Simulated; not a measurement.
# AlNi3: rattled cells

The task, for AlNi3: see what random moves of the atoms cost.

Program: an electronic-structure code. Level of theory: DFT PBEsol, scalar-relativistic, plane waves, PAW. These are calculated values, not measurements.

### 1 The system as given

It takes space group Fm-3m (No. 225, cubic). The conventional cell has a = 5.597 Å, b = 5.597 Å, c = 5.597 Å, α = 90.00°, β = 90.00°, γ = 90.00°. Al (site symmetry m-3m) is surrounded by 8 Ni at 2.42 Å. Ni (site symmetry -43m) has 4 Al at 2.42 Å and 4 Ni at 2.42 Å as nearest neighbours. Around Ni (site symmetry m-3m) lie 8 Ni at 2.42 Å.

Structure file:

```xyz
4
Lattice="0.0000 2.7984 2.7984 2.7984 0.0000 2.7984 2.7984 2.7984 0.0000" Properties=species:S:1:pos:R:3 pbc="T T T"
Al    2.7984    2.7984    2.7984
Ni    1.3992    1.3992    1.3992
Ni    0.0000    0.0000    0.0000
Ni    4.1976    4.1976    4.1976
```

It goes back to an entry of the Materials Project, which need not be the stable form.

It is the result of an earlier relaxation at this level (volume 10.96 Å³/atom; gap on the mesh: none (metal)).

### 2 The reference cell

The reference gives a free energy of -17941.0160 eV, pressure 0.05 GPa, largest force 0.000 eV/Å and gap on the mesh none (metal). It was computed beforehand with the settings of the runs below.

### 3 Next: rattled cells

All atoms are moved at random with no net shift, in some cells together with a random strain.

### 4 At rms move = 0.043 Å

The input, input.yaml:

```yaml
crystal:
  lattice:
    - [2.28785e-05, 2.7459212671, 2.7593720492]
    - [2.7811150188, -0.0041973843, 2.763592312]
    - [2.7788164198, 2.7478429309, -0.0018987853]
  atoms:
    - { symbol: Al, position: [0.4987081505, 0.503711136, 0.5033765808] }
    - { symbol: Ni, position: [0.2412105467, 0.2442004067, 0.2487262851] }
    - { symbol: Ni, position: [0.0138946021, -0.0077305121, 0.0037837205] }
    - { symbol: Ni, position: [0.7461867007, 0.7598189693, 0.7441134136] }
basis:
  ecutwfc: 420
kpoints:
  mp_grid: { grid: [14, 14, 14] }
hamiltonian:
  xc: pbesol
scf:
  occupations: { method: gaussian, width: 0.15 }
output:
  forces: true
  stress: true
  eigenvalues: true
```

Started as:

```console
dft run input.yaml --threads 1 --pin off --max-ram 2560MiB --backend cpu --events-out ev --progress --plain --runs-dir out
```

The log of the run, cut to the lines that bear on the results:

```text
Warning: RAYON_NUM_THREADS=1 ignored (pool sized by the plan → 1); use --threads N
[...]
Pseudopotentials: kind: paw
Pseudopotential: Al, paw, valence charge 3, recommended cutoff 420 eV (normal), Al.paw
Pseudopotential: Ni, paw, valence charge 18, recommended cutoff 420 eV (normal), Ni.paw
Functional definition: PBEsol
[...]
Crystal: 4 atoms, lattice volume = 42.221 Å³
Basis set: ecut = 420 eV, 869 PW (Γ), exchange–correlation on 54×54×54 points (8 copies of the dense FFT grid, shifted against one another)
Bands: 35, of which v1, the nominal top of the filled ones, is band 29 counted from 1 (28 counted from 0)
Symmetry: 1 space group operations
Space group: P1 (ITA 1), of the structure as read, at distance tolerance 3.5e-5 Å
k-points: 1376 of 2744 (time reversal used)
[...]
SCF iter   1: F=—  HF=-17940.954416 eV  |F-HF|=—  |Δ(HF+E_count)|=         —  Δρ=2.89e-2  dr2=2.24e-1  ethr=1.77e-3  ⟨swp⟩=5.2  Hψ=160007  notcnv=0
[...]
SCF iter   7: F=-17940.925327 eV  HF=-17940.925327 eV  |F-HF|=5.94e-8  |Δ(HF+E_count)|=   2.06e-7  Δρ=1.26e-5  dr2=6.95e-8  ethr=1.75e-10  ⟨swp⟩=7.2  Hψ=212572  notcnv=0
[...]
SCF converged after 7 iterations
Free energy (F): -17940.925327 eV
[...]
E sigma→0 (E₀):  -17940.910171 eV
Entropy (-TS):   -0.030312 eV (-7.578 meV/atom)
Fermi energy:    17.158855 eV
[...]
--- Forces (eV/Å), atoms counted from 1 ---
  atom   1  Al    -0.23423818    -0.17373304    -0.12796207
  atom   2  Ni     0.28099980     0.47382939     0.47818836
  atom   3  Ni     0.02788029    -0.77019352    -0.33169753
  atom   4  Ni    -0.07464340     0.47005308    -0.01854718
[...]
--- Stress (GPa, compression-positive) ---
        9.210882       0.452579      -0.013477
        0.452579       8.533921       0.838869
       -0.013477       0.838870       8.919311
  P = ⅓ Tr σ = 8.8880 GPa (88.880 kbar)
--- Band table (eV; the first three rows and the last of 1376) ---
[...]
```

Wall time 84 s (1 thread of Intel Xeon 6975P-C (Granite Rapids), shared host); peak memory 1.8 GiB.

### 5 At rms move = 0.279 Å

The input, input.yaml:

```yaml
crystal:
  lattice:
    - [0.0404836169, 2.7627985016, 2.8040954779]
    - [2.7730979675, 0.0280684614, 2.8165106335]
    - [2.7852562267, 2.7873719164, 0.0159102021]
  atoms:
    - { symbol: Al, position: [0.4805664189, 0.4602526353, 0.5452592499] }
    - { symbol: Ni, position: [0.2994679657, 0.2462458815, 0.2069645367] }
    - { symbol: Ni, position: [0.0196767778, -0.0089492579, -0.0827566437] }
    - { symbol: Ni, position: [0.7002888376, 0.8024507411, 0.8305328571] }
basis:
  ecutwfc: 420
kpoints:
  mp_grid: { grid: [14, 14, 14] }
hamiltonian:
  xc: pbesol
scf:
  occupations: { method: gaussian, width: 0.15 }
output:
  forces: true
  stress: true
  eigenvalues: true
  write_density: true
  write_potential: true
  elf: true
  volumetric_format: npy
```

Started as:

```console
dft run input.yaml --threads 1 --pin off --max-ram 2560MiB --backend cpu --events-out ev --progress --plain --runs-dir out
```

The log of the run, cut to the lines that bear on the results:

```text
Warning: RAYON_NUM_THREADS=1 ignored (pool sized by the plan → 1); use --threads N
[...]
[... 4 set-up lines as earlier in the session ...]
[...]
Crystal: 4 atoms, lattice volume = 42.689 Å³
Basis set: ecut = 420 eV, 865 PW (Γ), exchange–correlation on 54×54×54 points (8 copies of the dense FFT grid, shifted against one another)
Bands: 35, of which v1, the nominal top of the filled ones, is band 29 counted from 1 (28 counted from 0)
[... 2 set-up lines as earlier in the session ...]
k-points: 1376 of 2744 (time reversal used)
[...]
SCF iter   1: F=—  HF=-17938.993923 eV  |F-HF|=—  |Δ(HF+E_count)|=         —  Δρ=2.55e-2  dr2=1.50e-1  ethr=1.77e-3  ⟨swp⟩=5.2  Hψ=164388  notcnv=0
[...]
SCF iter   8: F=-17938.968287 eV  HF=-17938.968287 eV  |F-HF|=1.14e-8  |Δ(HF+E_count)|=   5.90e-8  Δρ=6.31e-6  dr2=1.38e-8  ethr=1.75e-10  ⟨swp⟩=11.7  Hψ=346465  notcnv=0
[...]
SCF converged after 8 iterations
Free energy (F): -17938.968287 eV
[...]
E sigma→0 (E₀):  -17938.950488 eV
Entropy (-TS):   -0.035598 eV (-8.899 meV/atom)
Fermi energy:    17.002908 eV
[...]
--- Forces (eV/Å), atoms counted from 1 ---
  atom   1  Al     0.07870560    -2.46771903     2.68107207
  atom   2  Ni     1.94096866     0.26853895    -1.42353863
  atom   3  Ni     3.47270798     3.05177542     2.83742907
  atom   4  Ni    -5.49244026    -0.85261083    -4.09494957
[...]
--- Stress (GPa, compression-positive) ---
       27.934961       4.520896       2.504683
        4.520893      31.162331       3.530135
        2.504684       3.530137      32.657764
  P = ⅓ Tr σ = 30.5850 GPa (305.850 kbar)
--- Band table (eV; the first three rows and the last of 1376) ---
[...]
```

Wall time 2.2 min (1 thread of Intel Xeon 6975P-C (Granite Rapids), shared host); peak memory 1.8 GiB.

Density in a lattice plane of the grid's cell (edges 3.94 and 3.94 Å, at 0.246 of the third edge), which holds Ni.

Ten even steps from '0' (0.17 e/Å³) to '9' (55.74 e/Å³):
```
000000000000000000000000
000000000000000000000000
000000000000000000000000
000000000000000000000000
000000000000000000000000
000000000000000000000000
000000000000000000000000
000000000000000000000000
000000000000000000000000
000000000000000000000000
000000000000000000000000
000000000000000000000000
000011100000000000000000
000013432000000000000000
000024785210000000000000
000013798520000000000000
000001366521000000000000
000000123221000000000000
000000000100000000000000
000000000000000000000000
```
Columns run along the first of these edges and rows up along the second, over one cell in 24 and 20 even steps from the bottom left corner. Atoms in the plane (fractional): Ni at (0.30, 0.21).

ELF in the same plane.

Values, 12 rows by 12 columns:
```
0.16 0.20 0.31 0.35 0.33 0.31 0.30 0.33 0.30 0.19 0.18 0.19
0.18 0.18 0.27 0.43 0.49 0.50 0.50 0.50 0.42 0.22 0.18 0.19
0.19 0.19 0.25 0.41 0.50 0.49 0.49 0.54 0.53 0.36 0.20 0.18
0.20 0.22 0.27 0.40 0.49 0.45 0.35 0.39 0.51 0.50 0.34 0.23
0.27 0.26 0.28 0.37 0.47 0.48 0.34 0.29 0.40 0.52 0.46 0.35
0.25 0.19 0.19 0.22 0.35 0.48 0.45 0.34 0.35 0.46 0.47 0.37
0.19 0.20 0.24 0.24 0.22 0.31 0.45 0.44 0.39 0.41 0.42 0.33
0.18 0.23 0.35 0.42 0.32 0.24 0.29 0.41 0.41 0.38 0.37 0.30
0.19 0.22 0.40 0.64 0.56 0.33 0.20 0.28 0.35 0.33 0.31 0.28
0.22 0.18 0.29 0.52 0.63 0.43 0.24 0.21 0.29 0.27 0.25 0.25
0.24 0.21 0.20 0.30 0.40 0.37 0.25 0.21 0.26 0.23 0.20 0.20
0.18 0.25 0.24 0.21 0.25 0.26 0.22 0.22 0.26 0.20 0.18 0.17
```
Columns run along the first of these edges and rows up along the second, over one cell in 12 and 12 even steps from the bottom left corner. Atoms in the plane (fractional): Ni at (0.30, 0.21).

Both are smooth fields of the valence electrons: close to the nuclei they are not physical.

The highest ELF values outside the cores: 0.57 on the Al–Ni line, 1.0 Å from Al; 0.55 beside Al, off the lines to its neighbours, 1.0 Å from Al.

### 6 Results of the scan

All points in order; energies are free energies above the reference cell:

```csv
rms move (Å),ΔE (meV/atom),largest force (eV/Å),shortest distance (Å),pressure (GPa)
0.000,0.0,0.00,2.42,0.1
0.043,22.7,0.84,2.31,8.9
0.279,511.9,6.90,1.98,30.6
```

### 7 Results

| quantity | value |
| --- | --- |
| costliest cell | 511.9 meV/atom at an rms move of 0.279 Å |

**Reading.** The cost runs from 22.7 to 511.9 meV/atom. Energy over the square of the rms move lies between 6.6 and 12.4 eV/Å² per atom; a harmonic solid under isotropic random moves would keep it roughly constant, while strain and close contacts change it. The final runs have no spin polarisation, so no magnetic state was tried and one may lie lower.
